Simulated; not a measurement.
# Al₂O₃: a line through an energy map, part 2 of 2

How does the energy of Al2O3 (R-3, No. 148; 10 atoms in the cell) vary with lattice constant a (and b), at lattice constant c = 12.23 Å?

DFT LDA, scalar-relativistic, plane waves, PAW.

## 8. The run at (4.771 Å, 12.23 Å)

Contents of input.yaml:

```yaml
crystal:
  lattice:
    - [2.3854043343, 1.3772138346, 4.0765333333]
    - [-2.3854043343, 1.3772138346, 4.0765333333]
    - [0.0, -2.754427669, 4.0765333334]
  atoms:
    - { symbol: Al, position: [0.0, 0.0, 0.0] }
    - { symbol: Al, position: [0.5, 0.5, 0.5] }
    - { symbol: Al, position: [0.6935566717, 0.6935566717, 0.6935566717] }
    - { symbol: Al, position: [0.3064433283, 0.3064433283, 0.3064433283] }
    - { symbol: O, position: [0.3954650873, 0.1087328696, 0.7208154607] }
    - { symbol: O, position: [0.8912671304, 0.2791845393, 0.6045349127] }
    - { symbol: O, position: [0.2791845393, 0.6045349127, 0.8912671304] }
    - { symbol: O, position: [0.7208154607, 0.3954650873, 0.1087328696] }
    - { symbol: O, position: [0.1087328696, 0.7208154607, 0.3954650873] }
    - { symbol: O, position: [0.6045349127, 0.8912671304, 0.2791845393] }
basis:
  ecutwfc: 520.0
kpoints:
  mp_grid: { grid: [6, 6, 6] }
hamiltonian:
  xc: lda
  pseudopotentials: { kind: paw, paw: { folder: soft_1 } }
scf:
  occupations: { method: gaussian, width: 0.05 }
output:
  forces: true
  stress: true
  eigenvalues: true
```

Started as:

```sh
dft run input.yaml --threads 2 --pin off --max-ram 4096MiB --backend cpu --events-out ev --progress --plain --runs-dir out
```

The log of the run, cut to the lines that bear on the results:

```text
Warning: <dir> the record states the generating functional pbe (its physics header spells it `PBE`), which answers neither for hamiltonian.xc's functional nor for the lda family's — results may be inconsistent (PPs are generated against a specific XC)
[...]
Warning: RAYON_NUM_THREADS=2 ignored (pool sized by the plan → 2); use --threads N
[...]
Pseudopotentials: kind: paw
Pseudopotential: Al, paw, valence charge 3, recommended cutoff 420 eV (normal), <dir>
Pseudopotential: O, paw, valence charge 6, recommended cutoff 420 eV (normal), <dir>
Functional definition: SPW92
[...]
Crystal: 10 atoms, lattice volume = 80.354 Å³
Basis set: ecut = 520 eV, 2151 PW (Γ)
Bands: 34, of which v1, the nominal top of the filled ones, is band 24 counted from 1 (23 counted from 0)
Symmetry: 6 space group operations
Space group: R-3 (ITA 148), of the structure as read, at distance tolerance 4.3e-5 Å
k-points: 40 of 216
[...]
SCF iter   1: F=—  HF=-5402.704686 eV  |F-HF|=—  |Δ(HF+E_count)|=         —  Δρ=1.33e-1  dr2=1.32e1  ethr=3.10e-3  ⟨swp⟩=7.2  Hψ=7015  notcnv=0  defer=8
[...]
SCF iter   8: F=-5398.208241 eV  HF=-5398.208241 eV  |F-HF|=1.09e-10  |Δ(HF+E_count)|=   6.43e-8  Δρ=3.83e-6  dr2=3.09e-9  ethr=2.08e-10  ⟨swp⟩=12.8  Hψ=6784  notcnv=0
[...]
SCF converged after 8 iterations
Free energy (F): -5398.208241 eV
[...]
E sigma→0 (E₀):  -5398.208241 eV
Fermi energy:    11.564612 eV
[...]
--- Forces (eV/Å), atoms counted from 1 ---
  atom   1  Al     0.00000000     0.00000000     0.00000000
  atom   2  Al    -0.00000000     0.00000000     0.00000000
  atom   3  Al     0.00000000     0.00000000     1.26280050
  atom   4  Al    -0.00000000    -0.00000000    -1.26280050
  atom   5  O     -0.09114487    -0.09822700     0.87567990
  atom   6  O      0.03949464    -0.12804727    -0.87567990
  atom   7  O     -0.13063951     0.02982027    -0.87567990
  atom   8  O      0.13063951    -0.02982027     0.87567990
[...]
--- Stress (GPa, compression-positive) ---
       10.715816      -0.000000      -0.000000
        0.000000      10.715816       0.000000
       -0.000000       0.000000      43.537041
  P = ⅓ Tr σ = 21.6562 GPa (216.562 kbar)
--- Band table (eV; the first three rows and the last of 40) ---
[...]
```

It took 10 s on 2 threads of Arm Neoverse N1, shared host; peak memory 0.4 GiB.

On the map this point reads 89 meV/atom.

## 9. Grid point (4.819 Å, 12.23 Å)

input.yaml: that of step 8 with these lines changed.

```diff
@@ -2,5 +2,5 @@
   lattice:
-    - [2.3854043343, 1.3772138346, 4.0765333333]
-    - [-2.3854043343, 1.3772138346, 4.0765333333]
-    - [0.0, -2.754427669, 4.0765333334]
+    - [2.40925, 1.3909811361, 4.0765333333]
+    - [-2.40925, 1.3909811361, 4.0765333333]
+    - [0.0, -2.781962272, 4.0765333334]
   atoms:
```

Started as:

```sh
dft run input.yaml --threads 2 --pin off --max-ram 4096MiB --backend cpu --events-out ev --progress --plain --runs-dir out
```

The log of the run, cut to the lines that bear on the results:

```text
[...]
SCF converged after 8 iterations
Free energy (F): -5398.276813 eV
[...]
E sigma→0 (E₀):  -5398.276813 eV
Fermi energy:    11.183518 eV
[...]
--- Forces (eV/Å), atoms counted from 1 ---
  atom   1  Al     0.00000000     0.00000000     0.00000000
  atom   2  Al     0.00000000    -0.00000000     0.00000000
  atom   3  Al    -0.00000000     0.00000000     1.33638855
  atom   4  Al     0.00000000    -0.00000000    -1.33638855
  atom   5  O     -0.08257733    -0.01307468     0.74856240
  atom   6  O     -0.02996566    -0.07805140    -0.74856240
  atom   7  O     -0.05261167     0.06497672    -0.74856240
  atom   8  O      0.05261167    -0.06497672     0.74856240
[...]
--- Stress (GPa, compression-positive) ---
        3.021705      -0.000000       0.000000
        0.000000       3.021705       0.000000
       -0.000000       0.000000      39.785994
  P = ⅓ Tr σ = 15.2765 GPa (152.765 kbar)
--- Band table (eV; the first three rows and the last of 40) ---
[...]
```

It took 9.6 s on 2 threads of Arm Neoverse N1, shared host; peak memory 0.4 GiB.

On the map this point reads 82 meV/atom.

## 10. Point (4.866 Å, 12.23 Å)

input.yaml: that of step 9 with these lines changed.

```diff
@@ -2,5 +2,5 @@
   lattice:
-    - [2.40925, 1.3909811361, 4.0765333333]
-    - [-2.40925, 1.3909811361, 4.0765333333]
-    - [0.0, -2.781962272, 4.0765333334]
+    - [2.4331, 1.40475094, 4.0765333333]
+    - [-2.4331, 1.40475094, 4.0765333333]
+    - [0.0, -2.8095018799, 4.0765333334]
   atoms:
```

Started as:

```sh
dft run input.yaml --threads 2 --pin off --max-ram 4096MiB --backend cpu --events-out ev --progress --plain --runs-dir out
```

The log of the run, cut to the lines that bear on the results:

```text
[...]
SCF converged after 8 iterations
Free energy (F): -5398.271179 eV
[...]
E sigma→0 (E₀):  -5398.271179 eV
Fermi energy:    10.810408 eV
[...]
--- Forces (eV/Å), atoms counted from 1 ---
  atom   1  Al     0.00000000     0.00000000    -0.00000000
  atom   2  Al    -0.00000000     0.00000000    -0.00000000
  atom   3  Al    -0.00000000     0.00000000     1.40026931
  atom   4  Al     0.00000000    -0.00000000    -1.40026931
  atom   5  O     -0.07863246     0.06814177     0.62990175
  atom   6  O     -0.09832873    -0.03402682    -0.62990175
  atom   7  O      0.01969627     0.10216859    -0.62990175
  atom   8  O     -0.01969627    -0.10216859     0.62990175
[...]
--- Stress (GPa, compression-positive) ---
       -4.009979      -0.000000       0.000000
        0.000000      -4.009979       0.000000
        0.000000       0.000000      36.343840
  P = ⅓ Tr σ = 9.4413 GPa (94.413 kbar)
--- Band table (eV; the first three rows and the last of 40) ---
[...]
```

It took 11 s on 2 threads of Arm Neoverse N1, shared host; peak memory 0.4 GiB.

Energy on the map's scale: 83 meV/atom.

## 11. Results

What follows sums up all 2 parts.

| lattice constant a (and b) (Å) | step | energy (meV/atom) | slope (meV/atom per Å) | pressure (GPa) | band gap on the k-mesh (eV) | largest force on an atom (eV/Å) |
| --- | --- | --- | --- | --- | --- | --- |
| 4.628 | 3 | 160 | −782 | 44.5 | 7.42 | 1.38 |
| 4.675 | 4 | 128 | −584 | 36.2 | 7.07 | 1.20 |
| 4.723 | 5 | 104 | −398 | 28.6 | 6.72 | 1.18 |
| 4.771 | 8 | 89 | −225 | 21.7 | 6.39 | 1.26 |
| 4.819 | 9 | 82 | −64 | 15.3 | 6.06 | 1.34 |
| 4.866 | 10 | 83 | 86 | 9.4 | 5.73 | 1.40 |
| 4.914 | – | 91 | 226 | 4.1 | 5.42 | 1.46 |

Energies count from the relaxed crystal. Rows without a step come from runs not printed here or follow by symmetry. Slopes come from the forces (and the stress, where the cell changes), not from differences of energies.

```csv
run,outcome
"step 6, run with hubbard.sites [{species: O, l: p, u_eff: 40.0}] (against step 5)","converged, 7 SCF cycles; not a sound result"
```

What this shows: The lowest point computed on the line is at 4.819 Å, 82 meV/atom from the zero. Energies and slopes round the minimum, fitted together, put the minimum at 4.8385 Å, with a curvature of about 3200 meV/atom per Å². The highest point computed, at 4.628 Å, lies 78 meV/atom above the lowest. This is one cut through a surface in two coordinates; the map's lowest point lies off it.
